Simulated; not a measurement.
# AlH2F: a trial structure relaxed, part 3 of 4

The task: take a trial cell of AlH2F to zero force and stress.

DFT PBE, scalar-relativistic, plane waves, PAW.

## 6. Final relaxation

The end of the coarse run is made exact in the group found at a tolerance of 0.06 Å and reduced to its primitive cell.

input.yaml reads:

```yaml
crystal:
  lattice:
    - [2.8324530946, 0.0, 0.0]
    - [-1.4162265473, 2.452976335, 0.0]
    - [0.0, 0.0, 9.1076739533]
  atoms:
    - { symbol: Al, position: [0.3333333333, 0.6666666667, 0.75] }
    - { symbol: Al, position: [0.6666666667, 0.3333333333, 0.25] }
    - { symbol: H, position: [0.3333333333, 0.6666666667, 0.1315160738] }
    - { symbol: H, position: [0.6666666667, 0.3333333333, 0.6315160738] }
    - { symbol: H, position: [0.6666666667, 0.3333333333, 0.8684839262] }
    - { symbol: H, position: [0.3333333333, 0.6666666667, 0.3684839262] }
    - { symbol: F, position: [0.0, 0.0, 0.0] }
    - { symbol: F, position: [0.0, 0.0, 0.5] }
basis:
  ecutwfc: 420
kpoints:
  mp_grid: { grid: [18, 18, 4] }
hamiltonian:
  xc: pbe
scf:
  occupations: { method: gaussian, width: 0.1 }
output:
  forces: true
  stress: true
  eigenvalues: true
relax:
  adjacent_minimum: "off"
  f_tol: 0.01
  max_steps: 80
  cell: { stress_tol: 0.05 }
```

On the command line:

```bash
$ dft run input.yaml --threads 1 --pin off --max-ram 2560MiB --backend cpu --events-out ev --progress --plain --runs-dir out
```

What it wrote:

```text
Warning: RAYON_NUM_THREADS=1 ignored (pool sized by the plan → 1); use --threads N
Engine: dft, x86_64-unknown-linux-gnu
Pseudopotentials: kind: paw
Pseudopotential: Al, paw, valence charge 3, recommended cutoff 420 eV (normal), Al.paw
Pseudopotential: H, paw, valence charge 1, recommended cutoff 420 eV (normal), H.paw
Pseudopotential: F, paw, valence charge 7, recommended cutoff 420 eV (normal), F.paw
Functional definition: PBE
  parameter kappa = 0.804
  parameter beta = 0.06672455060314922
  exchange = pbe_x(kappa = kappa, mu = beta*pi^2/3)
  correlation = pbe_c(beta = beta)
Crystal: 8 atoms, lattice volume = 63.280 Å³
Basis set: ecut = 420 eV, 1255 PW (Γ), exchange–correlation on 40×40×128 points (8 copies of the dense FFT grid, shifted against one another)
Bands: 20, of which v1, the nominal top of the filled ones, is band 12 counted from 1 (11 counted from 0)
Symmetry: 24 space group operations
Space group: P63/mmc (ITA 194), of the structure as read, at distance tolerance 4.0e-5 Å
k-points: 111 of 1296
Non-local potential: Al, projectors of the file, l = 0: 2, l = 1: 2, l = 2: 1
Non-local potential: H, projectors of the file, l = 0: 2, l = 1: 1
Non-local potential: F, projectors of the file, l = 0: 2, l = 1: 2, l = 2: 1
PAW form: soft (Blöchl's): semilocal exchange-correlation on the pseudo side does not see the compensation charge
PAW one-centre angular grid: Al, 110 points (default); XC on 64 Gauss nodes
PAW one-centre angular grid: H, 110 points (default); XC on 64 Gauss nodes
PAW one-centre angular grid: F, 110 points (default); XC on 64 Gauss nodes
Initial density: superposition of atomic densities (neutral atoms: chi_scale 0, normalization atom), corrected by the library's trained network
Initial wavefunctions: pseudopotential atomic-orbital guess
Functional: x = pbe(κ = 0.804, μ = 0.2195149727645171), c = pbe(β = 0.06672455060314922)
SCF iter   1: F=—  HF=-2749.169202 eV  |F-HF|=—  |Δ(HF+E_count)|=         —  Δρ=2.41e-2  dr2=3.61e-1  ethr=1.77e-3  ⟨swp⟩=6.0  Hψ=12545  notcnv=0  defer=20
preconditioner: auto → none  [metal: Δε(μ)=0.012 eV  Ē_g=12.821 eV  σ=0.100 eV  W_gap=0.07  n_scr=6 (ndim 8)  ℏωp=22.9 eV  f_vac=0.000  D(μ)=3.85/eV (n_scr^D=50)  sad-step TF]
SCF iter   2: F=—  HF=-2749.129140 eV  |F-HF|=—  |Δ(HF+E_count)|=   4.01e-2  Δρ=1.40e-2  dr2=1.38e-1  ethr=1.50e-3  ⟨swp⟩=1.1  Hψ=3122  notcnv=0  defer=39
SCF iter   3: F=—  HF=-2749.102749 eV  |F-HF|=—  |Δ(HF+E_count)|=   2.64e-2  Δρ=1.56e-3  dr2=1.46e-3  ethr=5.73e-4  ⟨swp⟩=2.7  Hψ=2861  notcnv=0  defer=76
SCF iter   4: F=—  HF=-2749.102560 eV  |F-HF|=—  |Δ(HF+E_count)|=   1.89e-4  Δρ=1.95e-4  dr2=2.69e-5  ethr=6.08e-6  ⟨swp⟩=2.4  Hψ=3586  notcnv=0  defer=144
SCF iter   5: F=—  HF=-2749.102583 eV  |F-HF|=—  |Δ(HF+E_count)|=   2.27e-5  Δρ=5.46e-5  dr2=7.21e-7  ethr=1.12e-7  ⟨swp⟩=2.2  Hψ=2985  notcnv=0  defer=145
SCF iter   6: F=-2749.102584 eV  HF=-2749.102584 eV  |F-HF|=1.23e-9  |Δ(HF+E_count)|=   8.92e-7  Δρ=3.09e-6  dr2=3.80e-9  ethr=4.17e-10  ⟨swp⟩=8.6  Hψ=11572  notcnv=0
SCF 1 converged in 6 iterations: F = -2749.102584 eV  dr2 = 3.80e-9
relax step   1: F+E_penalty+E_count = -2749.10258409 eV  Δ(F+E_penalty+E_count) = +0.000e0 eV  max|allowed force component| = 1.798e-2 eV/Å  Δτ_max = 0.0000 Å  P = +0.293 GPa  Ω = 63.280 Å³  (6 SCF iters, dr2 threshold 1.00e-7 eV, accepted)
Crystal: 8 atoms, lattice volume = 63.496 Å³
Initial density: handed on by an earlier stage of this run
Initial wavefunctions: those handed on with the density
iter 1 solved again at ethr=2.40e-6 eV; its pass at ethr=3.10e-3 eV (dr2=5.77e-4 eV) is discarded
SCF iter   1: F=—  HF=-2749.102611 eV  |F-HF|=—  |Δ(HF+E_count)|=         —  Δρ=9.86e-4  dr2=6.61e-4  ethr=2.40e-6  ⟨swp⟩=2.0  Hψ=12307  notcnv=0
preconditioner: auto → none  [metal: Δε(μ)=0.007 eV  Ē_g=12.998 eV  σ=0.100 eV  W_gap=0.04  n_scr=6 (ndim 8)  ℏωp=22.8 eV  f_vac=0.000  D(μ)=2.82/eV (n_scr^D=26)]
SCF iter   2: F=—  HF=-2749.102500 eV  |F-HF|=—  |Δ(HF+E_count)|=   1.11e-4  Δρ=4.36e-4  dr2=1.17e-4  ethr=2.40e-6  ⟨swp⟩=1.0  Hψ=2220  notcnv=0
SCF iter   3: F=—  HF=-2749.102467 eV  |F-HF|=—  |Δ(HF+E_count)|=   3.33e-5  Δρ=5.90e-5  dr2=1.27e-6  ethr=4.88e-7  ⟨swp⟩=1.9  Hψ=2757  notcnv=0
iter 4 did not close the SCF: its close was put off for the readings that it lacked (scf_convergence_deferred on its scf_iter line)
SCF iter   4: F=-2749.102467 eV  HF=-2749.102467 eV  |F-HF|=2.26e-8  |Δ(HF+E_count)|=   2.13e-7  Δρ=1.33e-5  dr2=5.13e-8  ethr=5.28e-9  ⟨swp⟩=2.4  Hψ=3324  notcnv=0
iter 5 did not close the SCF: its close was put off for the readings that it lacked (scf_convergence_deferred on its scf_iter line)
SCF iter   5: F=-2749.102467 eV  HF=-2749.102467 eV  |F-HF|=4.72e-10  |Δ(HF+E_count)|=   3.22e-8  Δρ=1.70e-6  dr2=1.57e-9  ethr=2.14e-10  ⟨swp⟩=2.3  Hψ=3565  notcnv=0
SCF iter   6: F=-2749.102467 eV  HF=-2749.102467 eV  |F-HF|=2.27e-12  |Δ(HF+E_count)|=  1.40e-10  Δρ=3.46e-7  dr2=5.43e-11  ethr=6.54e-12  ⟨swp⟩=1.0  Hψ=6005  notcnv=0
SCF 2 converged in 6 iterations: F = -2749.102467 eV  dr2 = 5.43e-11
relax step   2: F+E_penalty+E_count = -2749.10246695 eV  Δ(F+E_penalty+E_count) = +1.171e-4 eV  max|allowed force component| = 1.942e-3 eV/Å  Δτ_max = 0.0030 Å  P = -0.077 GPa  Ω = 63.496 Å³  energy of the carried Pulay correction = -6.957e-4 eV  (6 SCF iters, dr2 threshold 8.00e-7 eV, accepted)
Crystal: 8 atoms, lattice volume = 63.436 Å³
iter 1 solved again at ethr=1.02e-7 eV; its pass at ethr=3.10e-3 eV (dr2=2.45e-5 eV) is discarded
SCF iter   1: F=—  HF=-2749.102659 eV  |F-HF|=—  |Δ(HF+E_count)|=         —  Δρ=1.93e-4  dr2=2.68e-5  ethr=1.02e-7  ⟨swp⟩=2.0  Hψ=11513  notcnv=0
preconditioner: auto → none  [metal: Δε(μ)=0.008 eV  Ē_g=12.999 eV  σ=0.100 eV  W_gap=0.04  n_scr=6 (ndim 8)  ℏωp=22.8 eV  f_vac=0.000  D(μ)=2.85/eV (n_scr^D=26)]
SCF iter   2: F=—  HF=-2749.102689 eV  |F-HF|=—  |Δ(HF+E_count)|=   3.01e-5  Δρ=9.71e-5  dr2=5.13e-6  ethr=1.02e-7  ⟨swp⟩=1.0  Hψ=2220  notcnv=0
iter 3 did not close the SCF: its close was put off for the readings that it lacked (scf_convergence_deferred on its scf_iter line)
SCF iter   3: F=-2749.102688 eV  HF=-2749.102688 eV  |F-HF|=1.46e-8  |Δ(HF+E_count)|=   1.08e-6  Δρ=1.14e-5  dr2=5.07e-8  ethr=2.14e-8  ⟨swp⟩=1.9  Hψ=2941  notcnv=0
iter 4 did not close the SCF: its close was put off for the readings that it lacked (scf_convergence_deferred on its scf_iter line)
SCF iter   4: F=-2749.102688 eV  HF=-2749.102688 eV  |F-HF|=1.01e-9  |Δ(HF+E_count)|=   7.98e-9  Δρ=2.26e-6  dr2=1.60e-9  ethr=2.11e-10  ⟨swp⟩=2.4  Hψ=3269  notcnv=0
iter 5 did not close the SCF: its close was put off for the readings that it lacked (scf_convergence_deferred on its scf_iter line)
SCF iter   5: F=-2749.102688 eV  HF=-2749.102688 eV  |F-HF|=4.18e-11  |Δ(HF+E_count)|=   1.41e-9  Δρ=3.86e-7  dr2=8.59e-11  ethr=6.68e-12  ⟨swp⟩=2.3  Hψ=3450  notcnv=0
SCF iter   6: F=-2749.102688 eV  HF=-2749.102688 eV  |F-HF|=0.00e0  |Δ(HF+E_count)|=  8.19e-12  Δρ=6.72e-8  dr2=1.71e-12  ethr=1.00e-12  ⟨swp⟩=1.0  Hψ=5463  notcnv=0
SCF 3 converged in 6 iterations: F = -2749.102688 eV  dr2 = 1.71e-12
relax step   3: F+E_penalty+E_count = -2749.10268812 eV  Δ(F+E_penalty+E_count) = -2.212e-4 eV  max|allowed force component| = 3.168e-3 eV/Å  Δτ_max = 0.0009 Å  P = +0.009 GPa  Ω = 63.436 Å³  energy of the carried Pulay correction = -5.025e-4 eV  (6 SCF iters, dr2 threshold 6.79e-8 eV, accepted)
Initial wavefunctions: pseudopotential atomic-orbital guess (no wavefunctions were taken with the density)
iter 1 solved again at ethr=1.40e-7 eV; its pass at ethr=3.10e-3 eV (dr2=3.36e-5 eV) is discarded
SCF iter   1: F=—  HF=-2749.103210 eV  |F-HF|=—  |Δ(HF+E_count)|=         —  Δρ=3.31e-5  dr2=9.95e-8  ethr=1.40e-7  ⟨swp⟩=2.7  Hψ=17487  notcnv=0
preconditioner: auto → none  [metal: Δε(μ)=0.008 eV  Ē_g=13.000 eV  σ=0.100 eV  W_gap=0.04  n_scr=6 (ndim 8)  ℏωp=22.8 eV  f_vac=0.000  D(μ)=2.84/eV (n_scr^D=26)]
SCF iter   2: F=—  HF=-2749.103245 eV  |F-HF|=—  |Δ(HF+E_count)|=   3.50e-5  Δρ=1.50e-5  dr2=1.56e-8  ethr=4.14e-10  ⟨swp⟩=2.0  Hψ=3550  notcnv=0
SCF iter   3: F=—  HF=-2749.103245 eV  |F-HF|=—  |Δ(HF+E_count)|=   6.19e-8  Δρ=2.41e-6  dr2=7.41e-10  ethr=6.51e-11  ⟨swp⟩=2.0  Hψ=3508  notcnv=0
iter 4 did not close the SCF: its close was put off for the readings that it lacked (scf_convergence_deferred on its scf_iter line)
SCF iter   4: F=-2749.103245 eV  HF=-2749.103245 eV  |F-HF|=3.55e-11  |Δ(HF+E_count)|=   1.58e-9  Δρ=4.16e-7  dr2=3.47e-11  ethr=3.09e-12  ⟨swp⟩=2.0  Hψ=3463  notcnv=0
iter 5 did not close the SCF: its close was put off for the readings that it lacked (scf_convergence_deferred on its scf_iter line)
SCF iter   5: F=-2749.103245 eV  HF=-2749.103245 eV  |F-HF|=9.09e-13  |Δ(HF+E_count)|=  4.87e-11  Δρ=2.55e-8  dr2=2.49e-13  ethr=1.00e-12  ⟨swp⟩=1.0  Hψ=2220  notcnv=0
SCF iter   6: F=-2749.103245 eV  HF=-2749.103245 eV  |F-HF|=9.09e-13  |Δ(HF+E_count)|=    0.00e0  Δρ=4.85e-9  dr2=1.21e-14  ethr=1.00e-12  ⟨swp⟩=1.7  Hψ=5520  notcnv=0
SCF 4 converged in 6 iterations: F = -2749.103245 eV  dr2 = 1.21e-14
relax step   4: F+E_penalty+E_count = -2749.10324522 eV  Δ(F+E_penalty+E_count) = -5.571e-4 eV  max|allowed force component| = 3.179e-3 eV/Å  Δτ_max = 0.0000 Å  P = +0.023 GPa  Ω = 63.436 Å³  stress off target by 5.66e-2 GPa  SCF on the basis re-selected at this cell (its energy is not comparable with the rows above)  (6 SCF iters)
basis re-selected at this cell: Δ(F+E_penalty+E_count) = -5.571e-4 eV, ΔP = +0.014 GPa vs the last step (what re-selecting the basis moved, of the pressure what is left beyond the Pulay correction that the steps carried, after the strain that the cell walked since its last selection, with what the two solves' SCF thresholds leave and, on support functions, any second-order correction that the steps lacked; it is no measure of the basis error at this ecutwfc). This SCF's stress stands 5.66e-2 GPa from its target on what of the cell is left free (relax.cell.stress_tol is 5.00e-2 GPa) and its largest allowed force component is 3.18e-3 eV/Å (relax.f_tol is 1.00e-2 eV/Å): not within both, so this SCF does not close the relaxation
Crystal: 8 atoms, lattice volume = 63.453 Å³
iter 1 solved again at ethr=6.90e-9 eV; its pass at ethr=3.10e-3 eV (dr2=1.66e-6 eV) is discarded
SCF iter   1: F=—  HF=-2749.103163 eV  |F-HF|=—  |Δ(HF+E_count)|=         —  Δρ=6.44e-5  dr2=1.82e-6  ethr=6.90e-9  ⟨swp⟩=2.0  Hψ=11597  notcnv=0
preconditioner: auto → none  [metal: Δε(μ)=0.008 eV  Ē_g=12.998 eV  σ=0.100 eV  W_gap=0.05  n_scr=6 (ndim 8)  ℏωp=22.8 eV  f_vac=0.000  D(μ)=2.85/eV (n_scr^D=26)]
SCF iter   2: F=—  HF=-2749.103199 eV  |F-HF|=—  |Δ(HF+E_count)|=   3.57e-5  Δρ=3.31e-5  dr2=4.05e-7  ethr=6.90e-9  ⟨swp⟩=1.0  Hψ=2220  notcnv=0
iter 3 did not close the SCF: its close was put off for the readings that it lacked (scf_convergence_deferred on its scf_iter line)
SCF iter   3: F=-2749.103199 eV  HF=-2749.103199 eV  |F-HF|=1.68e-9  |Δ(HF+E_count)|=   2.76e-8  Δρ=3.17e-6  dr2=3.42e-9  ethr=1.69e-9  ⟨swp⟩=1.8  Hψ=3040  notcnv=0
iter 4 did not close the SCF: its close was put off for the readings that it lacked (scf_convergence_deferred on its scf_iter line)
SCF iter   4: F=-2749.103199 eV  HF=-2749.103199 eV  |F-HF|=7.41e-11  |Δ(HF+E_count)|=  1.92e-10  Δρ=5.47e-7  dr2=7.90e-11  ethr=1.42e-11  ⟨swp⟩=2.6  Hψ=3362  notcnv=0
iter 5 did not close the SCF: its close was put off for the readings that it lacked (scf_convergence_deferred on its scf_iter line)
SCF iter   5: F=-2749.103199 eV  HF=-2749.103199 eV  |F-HF|=0.00e0  |Δ(HF+E_count)|=  9.87e-11  Δρ=1.04e-7  dr2=5.58e-12  ethr=1.00e-12  ⟨swp⟩=2.2  Hψ=3310  notcnv=0
SCF iter   6: F=-2749.103199 eV  HF=-2749.103199 eV  |F-HF|=4.55e-13  |Δ(HF+E_count)|=  1.82e-12  Δρ=2.47e-8  dr2=2.56e-13  ethr=1.00e-12  ⟨swp⟩=1.0  Hψ=4884  notcnv=0
SCF 5 converged in 6 iterations: F = -2749.103199 eV  dr2 = 2.56e-13
relax step   5: F+E_penalty+E_count = -2749.10319860 eV  Δ(F+E_penalty+E_count) = +4.662e-5 eV  max|allowed force component| = 1.700e-4 eV/Å  Δτ_max = 0.0006 Å  P = +0.002 GPa  Ω = 63.453 Å³  energy of the carried Pulay correction = -5.374e-5 eV  (6 SCF iters, dr2 threshold 8.00e-9 eV, accepted)
iter 1 solved again at ethr=1.37e-7 eV; its pass at ethr=3.10e-3 eV (dr2=3.28e-5 eV) is discarded
SCF iter   1: F=—  HF=-2749.103225 eV  |F-HF|=—  |Δ(HF+E_count)|=         —  Δρ=3.75e-6  dr2=2.37e-9  ethr=1.37e-7  ⟨swp⟩=2.7  Hψ=17470  notcnv=0
eigensolver tolerance schedule: the retry pair's looser diagonalisation over-reported the residual by 13813.75 of it (diagonalisation noise at 1.56 of the residual, at the tolerance the schedule requests for it); recorded, not acted on — ethr = c·dr2/N_el stays at c = 1.0e-1
SCF iter   2: F=—  HF=-2749.103261 eV  |F-HF|=—  |Δ(HF+E_count)|=   3.60e-5  Δρ=1.92e-6  dr2=5.47e-10  ethr=9.89e-12  ⟨swp⟩=3.2  Hψ=4625  notcnv=0
SCF iter   3: F=—  HF=-2749.103261 eV  |F-HF|=—  |Δ(HF+E_count)|=  4.21e-10  Δρ=8.66e-7  dr2=8.61e-11  ethr=2.28e-12  ⟨swp⟩=1.0  Hψ=2220  notcnv=0
iter 4 did not close the SCF: its close was put off for the readings that it lacked (scf_convergence_deferred on its scf_iter line)
SCF iter   4: F=-2749.103261 eV  HF=-2749.103261 eV  |F-HF|=0.00e0  |Δ(HF+E_count)|=  1.77e-10  Δρ=8.16e-8  dr2=1.61e-12  ethr=1.00e-12  ⟨swp⟩=1.7  Hψ=2958  notcnv=0
iter 5 did not close the SCF: its close was put off for the readings that it lacked (scf_convergence_deferred on its scf_iter line)
SCF iter   5: F=-2749.103261 eV  HF=-2749.103261 eV  |F-HF|=4.55e-13  |Δ(HF+E_count)|=  4.55e-13  Δρ=1.22e-8  dr2=5.93e-14  ethr=1.00e-12  ⟨swp⟩=1.0  Hψ=2220  notcnv=0
iter 6 did not close the SCF: its close was put off for the readings that it lacked (scf_convergence_deferred on its scf_iter line)
SCF iter   6: F=-2749.103261 eV  HF=-2749.103261 eV  |F-HF|=0.00e0  |Δ(HF+E_count)|=  4.55e-13  Δρ=4.72e-9  dr2=8.45e-15  ethr=1.00e-12  ⟨swp⟩=1.0  Hψ=2220  notcnv=0
iter 7 did not close the SCF: its close was put off for the readings that it lacked (scf_convergence_deferred on its scf_iter line)
SCF iter   7: F=-2749.103261 eV  HF=-2749.103261 eV  |F-HF|=0.00e0  |Δ(HF+E_count)|=    0.00e0  Δρ=1.37e-9  dr2=7.00e-16  ethr=1.00e-12  ⟨swp⟩=1.0  Hψ=2220  notcnv=0
SCF iter   8: F=-2749.103261 eV  HF=-2749.103261 eV  |F-HF|=9.09e-13  |Δ(HF+E_count)|=    0.00e0  Δρ=7.97e-10  dr2=2.33e-16  ethr=1.00e-12  ⟨swp⟩=1.0  Hψ=4912  notcnv=0
SCF 6 converged in 8 iterations: F = -2749.103261 eV  dr2 = 2.33e-16
relax step   6: F+E_penalty+E_count = -2749.10326088 eV  Δ(F+E_penalty+E_count) = -6.228e-5 eV  max|allowed force component| = 1.688e-4 eV/Å  Δτ_max = 0.0000 Å  P = +0.003 GPa  Ω = 63.453 Å³  stress off target by 5.05e-3 GPa  SCF on the basis re-selected at this cell (its energy is not comparable with the rows above)  (8 SCF iters)
basis re-selected at this cell: Δ(F+E_penalty+E_count) = -6.228e-5 eV, ΔP = +0.001 GPa vs the last step (what re-selecting the basis moved, of the pressure what is left beyond the Pulay correction that the steps carried, after the strain that the cell walked since its last selection, with what the two solves' SCF thresholds leave and, on support functions, any second-order correction that the steps lacked; it is no measure of the basis error at this ecutwfc). This SCF's stress stands 5.05e-3 GPa from its target on what of the cell is left free (relax.cell.stress_tol is 5.00e-2 GPa) and its largest allowed force component is 1.69e-4 eV/Å (relax.f_tol is 1.00e-2 eV/Å): within both
SCF converged after 8 iterations
Free energy (F): -2749.103261 eV
Harris-Foulkes:  -2749.103261 eV  (|F-HF|=9.09e-13)
Internal energy: -2749.089014 eV  (E = F + TS)
E sigma→0 (E₀):  -2749.096137 eV
Entropy (-TS):   -0.014247 eV (-1.781 meV/atom)
Fermi energy:    4.873646 eV
--- Per-component energies (eV) ---
  E_band       = -47.839297
  E_kinetic    = 508.667042
  E_local      = -1369.499467  (includes V_loc(G=0)·N_el)
  E_nonlocal   = 170.941547
  E_hartree    = 543.847696
  E_xc         = -272.886033
  E_vxc        = -306.503626  (∫ρ·V_xc dr)
  E_paw        = -1335.286613  (= ΣΔE_a)
  E_vpaw       = -139.139989  (= ΣTr[D̂ρ^β])
  E_aug_tail   = -0.000194  (compensation charges beyond the density's cutoff)
  E_ewald      = -994.872991
  E_smearing   = -0.014247  (= −TS)
  E_closure    = -0.000000  (closes the sum)
  Σ components = -2749.103261   (vs F -2749.103261, Δ=0.00e0)
--- Forces (eV/Å), atoms counted from 1 ---
  atom   1  Al    -0.00000000     0.00000000     0.00000000
  atom   2  Al     0.00000000    -0.00000000     0.00000000
  atom   3  H     -0.00000000     0.00000000    -0.00016878
  atom   4  H      0.00000000    -0.00000000    -0.00016878
  atom   5  H      0.00000000    -0.00000000     0.00016878
  atom   6  H     -0.00000000     0.00000000     0.00016878
  atom   7  F      0.00000000    -0.00000000    -0.00000000
  atom   8  F      0.00000000     0.00000000     0.00000000
  max |Σ_I F_I| component: 1.82e-17 eV/Å
--- Stress (GPa, compression-positive) ---
        0.002454       0.000000       0.000000
        0.000000       0.002454       0.000000
        0.000000       0.000000       0.005048
  P = ⅓ Tr σ = 0.0033 GPa (0.033 kbar)
--- Band table (eV; the first three rows and the last of 111) ---
  k-point 0: bands = ["-17.2339", "-17.2083", "-5.8617", "-5.0221", "-1.9286", "0.7318", "2.2702", "2.7537", "2.7537", "2.7604", "2.7604", "5.1951", "9.4980", "11.8258", "16.6718", "17.0100", "17.0100", "17.0574", "17.2345", "17.2345"]
  k-point 1: bands = ["-17.2301", "-17.2121", "-5.7664", "-5.1860", "-1.6099", "0.1112", "2.7548", "2.7548", "2.7593", "2.7593", "2.9158", "4.8160", "9.8584", "11.4658", "16.6668", "16.8018", "17.0408", "17.0408", "17.1995", "17.1995"]
  k-point 2: bands = ["-17.2211", "-17.2211", "-5.5074", "-5.5074", "-0.8363", "-0.8363", "2.7573", "2.7573", "2.7573", "2.7573", "3.9378", "3.9378", "10.6606", "10.6606", "16.6809", "16.6809", "17.1181", "17.1181", "17.1181", "17.1181"]
  k-point 110: bands = ["-16.6390", "-16.6390", "-1.1785", "-1.1785", "0.2293", "0.2293", "0.9336", "0.9336", "1.9543", "1.9543", "4.6659", "4.6659", "5.1199", "5.1199", "6.0841", "6.0841", "10.7752", "10.7752", "14.2441", "14.2441"]
--- Relaxed structure (4 steps of the walk, 4 accepted, 2 SCFs on fresh bases) ---
  F+E_penalty+E_count = -2749.10326088 eV   max|allowed force component| = 1.688e-4 eV/Å   (the final SCF, on the basis selected at the relaxed cell)
  cell:  # Å, volume = 63.4529 Å³
    - [2.8302196643751, 0.0, 0.0]
    - [-1.41510983218755, 2.4510421276391043, 0.0]
    - [0.0, 0.0, 9.147036660361428]
  atoms:
    - { symbol: Al, position: [0.33333333333333326, 0.6666666666666665, 0.75] }
    - { symbol: Al, position: [0.6666666666666667, 0.33333333333333326, 0.25] }
    - { symbol: H, position: [0.33333333333333326, 0.6666666666666665, 0.13115041077815526] }
    - { symbol: H, position: [0.6666666666666667, 0.33333333333333326, 0.6311504107781551] }
    - { symbol: H, position: [0.6666666666666667, 0.33333333333333326, 0.8688495892218449] }
    - { symbol: H, position: [0.33333333333333326, 0.6666666666666665, 0.3688495892218447] }
    - { symbol: F, position: [3.090807712994143e-34, -9.047512210811617e-35, -4.464101556190962e-21] }
    - { symbol: F, position: [3.3904778065951687e-34, -8.720370526352892e-35, 0.5] }
```

Wall time 40 s (1 thread of Intel Xeon Platinum 8259CL at 2.50GHz (Skylake/Cascade Lake), shared host); peak memory 0.48 GiB.

The steps of the relaxation:

```csv
step,E - E(step 1) (eV/cell),largest force component (eV/Å),pressure (GPa),volume (Å³)
1,0.0000,0.0180,0.29,63.28
2,0.0001,0.0019,-0.08,63.50
3,-0.0001,0.0032,0.01,63.44
4,-0.0007,0.0032,0.02,63.44
5,-0.0006,0.0002,0.00,63.45
6,-0.0007,0.0002,0.00,63.45
```

Step 1 is the start. Steps 4, 6 each repeat the geometry before them on a plane-wave basis chosen anew, so the energy can jump there without any move.

|  | before | after | change |
| --- | --- | --- | --- |
| a (Å) | 2.832 | 2.830 | -0.1 % |
| b (Å) | 2.832 | 2.830 | -0.1 % |
| c (Å) | 9.108 | 9.147 | +0.4 % |
| volume (Å³/atom) | 7.91 | 7.93 | +0.3 % |
| shortest distance (Å) | 1.959 | 1.963 | +0.2 % |
| space group (0.01 Å) | P6_3/mmc | P6_3/mmc | same |

The run keeps the 24 symmetry operations of the start, so it could not have lowered the symmetry.

(Part 3 of 4 ends here.)
